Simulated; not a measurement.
# C4H9BF2: one molecule under many settings, part 2 of 2

Gaussian basis; the settings change from run to run. Earlier steps stand in the parts before.

### Step 9. SVWN5/def2-TZVPP

in.yaml

```yaml
crystal:
  periodic: [false, false, false]
  atoms:
    - {symbol: C, position_ang: [0.284348, 0.774561, 1.276640]}
    - {symbol: C, position_ang: [0.031758, 0.058134, -0.050448]}
    - {symbol: C, position_ang: [1.131139, -0.968679, -0.315112]}
    - {symbol: C, position_ang: [-1.328828, -0.659801, 0.016973]}
    - {symbol: B, position_ang: [-0.087475, 1.089247, -1.229484]}
    - {symbol: F, position_ang: [-0.650214, 2.276626, -1.065810]}
    - {symbol: F, position_ang: [0.314970, 0.813219, -2.459840]}
    - {symbol: H, position_ang: [0.292657, 0.050633, 2.097783]}
    - {symbol: H, position_ang: [-0.489713, 1.515141, 1.488676]}
    - {symbol: H, position_ang: [1.249298, 1.288746, 1.280235]}
    - {symbol: H, position_ang: [0.970088, -1.498365, -1.256514]}
    - {symbol: H, position_ang: [1.154824, -1.710748, 0.489269]}
    - {symbol: H, position_ang: [2.117594, -0.499875, -0.362293]}
    - {symbol: H, position_ang: [-1.551795, -1.197445, -0.908785]}
    - {symbol: H, position_ang: [-1.314924, -1.392739, 0.830332]}
    - {symbol: H, position_ang: [-2.146726, 0.038644, 0.212681]}
basis:
  gaussian: {orbitals: def2-TZVPP}
hamiltonian: {xc: {name: SVWN5}}
output: {forces: true}
```

Run with:

```console
> dft run in.yaml --threads 4 --pin off --events-out ev --progress --plain --max-ram 11315MiB
```

The program printed (excerpt; [...] marks lines left out):

```text
Functional definition: SVWN5
  name "SVWN5"
  cite "Dirac, Proc. Camb. Phil. Soc. 26, 376 (1930) doi:10.1017/S0305004100016108"
  cite "Slater, Phys. Rev. 81, 385 (1951) doi:10.1103/PhysRev.81.385"
  cite "Vosko, Wilk & Nusair, Can. J. Phys. 58, 1200 (1980) doi:10.1139/p80-159"
[...]
1732 factors; their error is unknown
[...]
mean field -10330.60099356 eV, -379.6425841804 hartree, gradient 1.1e-5 eV, S^2 0.000000; 0 other end points of the search recorded, 0 dependent functions left out
[...]
reference -10330.60104093 eV, -379.6425859213 hartree; 28, 28 occupied and 315, 315 virtual orbitals, 1732 factors
Total energy: -10330.60104093 eV, -379.6425859213 hartree
Atom 0 at     0.284348     0.774561     1.276640 Å, force    -0.090666    -0.239848    -0.532591 eV/Å
Atom 1 at     0.031758     0.058134    -0.050448 Å, force     0.024190    -0.032850     0.041217 eV/Å
[...]
Atom 6 at     0.314970     0.813219    -2.459840 Å, force    -0.025250    -0.003038     0.111851 eV/Å
Atom 7 at     0.292657     0.050633     2.097783 Å, force    -0.008374    -0.226635     0.202039 eV/Å
Atom 8 at    -0.489713     1.515141     1.488676 Å, force    -0.223964     0.202271     0.034865 eV/Å
Atom 9 at     1.249298     1.288746     1.280235 Å, force     0.250872     0.121702    -0.009405 eV/Å
Atom 10 at     0.970088    -1.498365    -1.256514 Å, force    -0.060897    -0.129443    -0.265184 eV/Å
Atom 11 at     1.154824    -1.710748     0.489269 Å, force    -0.022480    -0.189066     0.235273 eV/Å
Atom 12 at     2.117594    -0.499875    -0.362293 Å, force     0.247619     0.132913    -0.005454 eV/Å
Atom 13 at    -1.551795    -1.197445    -0.908785 Å, force    -0.041101    -0.142665    -0.244801 eV/Å
Atom 14 at    -1.314924    -1.392739     0.830332 Å, force     0.048662    -0.194918     0.240591 eV/Å
Atom 15 at    -2.146726     0.038644     0.212681 Å, force    -0.204771     0.197730     0.059518 eV/Å
Dipole moment:     0.010517    -0.216571     0.243434 e Å
```

Wall time 3.4 s (4 threads of Arm Neoverse V1, shared host).

Largest force 0.596 eV/Å, dipole 1.57 D.

### Step 10. BHLYP/6-31G

Options: atoms shaken by 0.15 Å, D3(BJ) dispersion.

in.yaml

```yaml
crystal:
  periodic: [false, false, false]
  atoms:
    - {symbol: C, position_ang: [0.477854, 0.846268, 1.216003]}
    - {symbol: C, position_ang: [0.189600, 0.034818, -0.244126]}
    - {symbol: C, position_ang: [1.203653, -1.194876, -0.226899]}
    - {symbol: C, position_ang: [-1.132836, -0.426192, 0.108346]}
    - {symbol: B, position_ang: [-0.092584, 1.381887, -1.099534]}
    - {symbol: F, position_ang: [-0.622811, 1.958512, -1.128222]}
    - {symbol: F, position_ang: [0.258430, 0.820862, -2.599328]}
    - {symbol: H, position_ang: [0.522340, -0.033178, 1.942960]}
    - {symbol: H, position_ang: [-0.246905, 1.770318, 1.309599]}
    - {symbol: H, position_ang: [1.397024, 1.436303, 1.359655]}
    - {symbol: H, position_ang: [0.917976, -1.683890, -1.258050]}
    - {symbol: H, position_ang: [1.184167, -1.872578, 0.545711]}
    - {symbol: H, position_ang: [2.139127, -0.400072, -0.250494]}
    - {symbol: H, position_ang: [-1.613695, -1.349674, -0.883205]}
    - {symbol: H, position_ang: [-1.464472, -1.533446, 1.320260]}
    - {symbol: H, position_ang: [-2.087667, -0.005638, 0.075197]}
basis:
  gaussian: {orbitals: 6-31G}
hamiltonian: {xc: {name: BHLYP}, dispersion: d3bj}
```

Launched as before.

The program printed:

```text
Functional definition: BHLYP
  name "BHLYP"
  cite "Becke, J. Chem. Phys. 98, 1372 (1993) doi:10.1063/1.464304"
  cite "Becke, Phys. Rev. A 38, 3098 (1988) doi:10.1103/PhysRevA.38.3098"
  cite "Lee, Yang & Parr, Phys. Rev. B 37, 785 (1988) doi:10.1103/PhysRevB.37.785"
  parameter a = 0.5
  exchange = (1 - a)*b88_x + a*exact_x
  correlation = lyp_c
1075 factors; integrals over basis functions are off by at most 2.1e-4 eV
mean field evaluation 1: about -10360.8077 eV, gradient 5.7e1 eV
mean field evaluation 2: about -10361.3672 eV, gradient 5.5e1 eV
mean field evaluation 4: about -10367.0722 eV, gradient 1.9e0 eV
mean field evaluation 8: about -10367.0715 eV, gradient 1.0e-1 eV
mean field evaluation 16: about -10367.0716 eV, gradient 5.1e-5 eV
mean field -10367.07155224 eV, -380.9828524912 hartree, gradient 5.1e-5 eV, S^2 0.000000; 0 other end points of the search recorded, 0 dependent functions left out
reference -10367.07171287 eV, -380.9828583942 hartree; 28, 28 occupied and 53, 53 virtual orbitals, 1075 factors
Total energy: -10367.55375597 eV, -381.0005731516 hartree
```

It took 1.1 s on 4 threads of Arm Neoverse V1, shared host.

### Step 11. The runs in one table

| level | charge | multiplicity | geometry | functions | energy (eV) | time |
| --- | --- | --- | --- | --- | --- | --- |
| SPW92/STO-3G | -1 | 2 | scaled | 44 | -10178.493 | 0.9 s |
| PBE0/def2-TZVP | 0 | 3 | relaxed | 271 | -10394.721 | 11 s |
| rPW86-PBE/aug-cc-pVDZ | -1 | 2 | relaxed | 242 | -10429.542 | 1.8 min |
| r2SCAN/aug-cc-pVDZ | 0 | 1 | shaken | 242 | -10400.416 | 38 s |
| revPBE/6-31G* | 0 | 1 | relaxed, point charge | 123 | -10405.743 | 1.4 s |
| wPBEh/ANO-RCC-VTZP | 0 | 1 | scaled | 336 | -10408.635 | 12 s |
| wB97/6-31G | 0 | 3 | shaken | 81 | -10402.747 | 2.5 s |
| SVWN5/def2-TZVPP | 0 | 1 | relaxed | 343 | -10330.601 | 3.4 s |
| BHLYP/6-31G | 0 | 1 | shaken | 81 | -10367.554 | 1.1 s |

### Step 12. Summary of results

What follows sums up all 2 parts.

| quantity | value |
| --- | --- |
| runs | 9 |
| quickest | SPW92/STO-3G, 0.9 s |
| slowest | rPW86-PBE/aug-cc-pVDZ, 1.8 min |

**Reading.** The runs differ in state or geometry as well as level, so their energies can't be set against each other. Run time spans a factor of 119, from SPW92/STO-3G to rPW86-PBE/aug-cc-pVDZ. The jobs differ in tasks and options as well as level. At the PBE0-D4/def2-TZVP geometry and in the same state, the sound runs without point charges leave forces up to 0.60 eV/Å (SVWN5/def2-TZVPP).
